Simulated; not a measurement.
## Molecular dynamics of Li3Si2Sn2S8, charge -1

input.yaml

```yaml
accuracy: low
crystal:
  lattice:
    - [6.599875, 0.0, 0.0]
    - [0.0, 6.599875, 0.0]
    - [0.0, 0.0, 7.883419]
  atoms:
    - { symbol: Li, position: [0.49249057, -0.02007118, 0.34065976] }
    - { symbol: Si, position: [0.00423926, -0.01766365, 0.5715607] }
    - { symbol: Sn, position: [-0.03986464, -0.00343907, 0.03256476] }
    - { symbol: S, position: [0.31102817, 0.26774886, 0.21297943] }
    - { symbol: S, position: [0.78874375, 0.13169865, 0.41458827] }
    - { symbol: S, position: [0.21790718, 0.80634544, 0.46674971] }
    - { symbol: S, position: [0.18603288, 0.17096186, 0.73261449] }
    - { symbol: Li, position: [0.02094452, 0.48888683, 0.80848187] }
    - { symbol: Li, position: [0.52377324, -0.01707832, 0.8120694] }
    - { symbol: Si, position: [0.50883863, 0.46263728, 0.04740184] }
    - { symbol: Sn, position: [0.49044279, 0.51032679, 0.49340824] }
    - { symbol: S, position: [0.83764452, 0.79710668, 0.75202432] }
    - { symbol: S, position: [0.34217603, 0.65338523, 0.8987589] }
    - { symbol: S, position: [0.70739552, 0.27728141, 0.89789205] }
    - { symbol: S, position: [0.71223515, 0.65689477, 0.22021919] }
total_charge: -1
basis:
  ecutwfc: 420.0
kpoints:
  mp_grid: { grid: [2, 2, 2] }
hamiltonian:
  xc: pbe
scf:
  occupations: { method: fermi_dirac, width: 0.05 }
  lower_state_search: "off"
md:
  timestep: 1
  n_steps: 250
  ensemble: nvt_nose_hoover
  temperature: 800.0
  initial_velocities: maxwell_boltzmann
  seed: 482277
  nose_hoover: { tau: 200.0, chain_length: 1 }
```

Run as:

```bash
$ dft run input.yaml --threads 1 --pin off --max-ram 3072MiB --backend cpu --events-out ev --progress --plain --runs-dir out
```

It goes on from the last frame of an earlier run, with new velocities.

Output, in part (step lines):

```
md step     0: t =     0.00 fs  T =   800.0 K  F+E_penalty+E_count = -21156.90921747 eV  E_kin = 1.447712 eV  conserved = -21155.46150548 eV  (9 SCF iters)
md step     1: t =     1.00 fs  T =   800.7 K  F+E_penalty+E_count = -21156.91054274 eV  E_kin = 1.449055 eV  conserved = -21155.46148775 eV  (7 SCF iters)
md step     2: t =     2.00 fs  T =   801.7 K  F+E_penalty+E_count = -21156.91234203 eV  E_kin = 1.450860 eV  conserved = -21155.46148240 eV  (7 SCF iters)
md step     3: t =     3.00 fs  T =   803.1 K  F+E_penalty+E_count = -21156.91474089 eV  E_kin = 1.453250 eV  conserved = -21155.46149027 eV  (7 SCF iters)
md step     4: t =     4.00 fs  T =   804.7 K  F+E_penalty+E_count = -21156.91766744 eV  E_kin = 1.456156 eV  conserved = -21155.46151039 eV  (7 SCF iters)
md step     5: t =     5.00 fs  T =   806.4 K  F+E_penalty+E_count = -21156.92086738 eV  E_kin = 1.459326 eV  conserved = -21155.46153986 eV  (3 SCF iters)
md step     6: t =     6.00 fs  T =   808.1 K  F+E_penalty+E_count = -21156.92394101 eV  E_kin = 1.462363 eV  conserved = -21155.46157445 eV  (2 SCF iters)
md step     7: t =     7.00 fs  T =   809.4 K  F+E_penalty+E_count = -21156.92639641 eV  E_kin = 1.464779 eV  conserved = -21155.46161195 eV  (3 SCF iters)
[... lines left out ...]
md step   249: t =   249.00 fs  T =   689.9 K  F+E_penalty+E_count = -21156.44760929 eV  E_kin = 1.248406 eV  conserved = -21155.46112922 eV  (3 SCF iters)
md step   250: t =   250.00 fs  T =   693.3 K  F+E_penalty+E_count = -21156.45135848 eV  E_kin = 1.254608 eV  conserved = -21155.46113762 eV  (7 SCF iters)
```

The steps, from the saved trajectory:

```
time (fs)  T (K)  potential energy less start (eV)  conserved less start (meV/atom)
      0.0    800                             0.000                             0.00
      8.0    810                            -0.018                            -0.01
     16.0    776                             0.043                            -0.01
     24.0    730                             0.126                             0.00
     32.0    724                             0.137                            -0.01
     40.0    707                             0.170                            -0.01
     48.0    664                             0.249                             0.00
     56.0    686                             0.210                             0.01
     64.0    806                            -0.004                            -0.03
     72.0    758                             0.086                            -0.01
     80.0    652                             0.281                             0.03
     88.0    722                             0.158                            -0.02
     96.0    713                             0.178                            -0.01
    104.0    619                             0.352                             0.01
    112.0    584                             0.420                             0.01
    120.0    572                             0.446                             0.00
    128.0    499                             0.584                             0.00
    136.0    410                             0.751                             0.02
    144.0    445                             0.695                             0.02
    152.0    598                             0.426                            -0.01
    160.0    670                             0.310                            -0.01
    168.0    635                             0.387                             0.02
    176.0    672                             0.333                             0.02
    184.0    798                             0.122                            -0.01
    192.0    824                             0.094                             0.00
    200.0    766                             0.217                            -0.01
    208.0    634                             0.473                             0.02
    216.0    577                             0.589                             0.02
    224.0    639                             0.494                             0.01
    232.0    724                             0.357                             0.00
    240.0    730                             0.366                             0.00
    248.0    689                             0.461                             0.02
```

All steps were run. The conserved energy stayed within 0.033 meV per atom of its start (net change 0.024 meV per atom), so the integration is sound. The mean temperature of the second half is 19 % below the set value. A run of 0.25 ps of so small a system gives no equilibrium averages. Limits of this set-up: low accuracy level, charged cell in a uniform background, uncorrected.

Mean squared displacements from the first frame to the last, about the centre of mass: Li 0.16 Å², Si 0.07 Å², Sn 0.32 Å², S 0.22 Å².

Last frame:

```xyz
15
Lattice="6.5999 0.0000 0.0000 0.0000 6.5999 0.0000 0.0000 0.0000 7.8834" Properties=species:S:1:pos:R:3
Li 2.909 -0.301 2.323
Si -0.244 -0.135 4.688
Sn 0.189 0.265 0.319
S 1.769 1.963 1.448
S 5.122 0.995 3.238
S 1.092 5.457 3.279
S 0.837 1.192 5.834
Li 0.437 3.507 6.341
Li 3.424 -0.193 6.557
Si 3.205 3.118 0.368
Sn 3.561 2.904 4.028
S 5.242 4.888 5.665
S 2.023 4.687 7.177
S 4.530 1.978 6.919
S 3.978 4.272 1.828
```

Time of the run: 21 min on 1 thread of Arm Neoverse V1, on a shared host, peak memory 0.68 GiB.
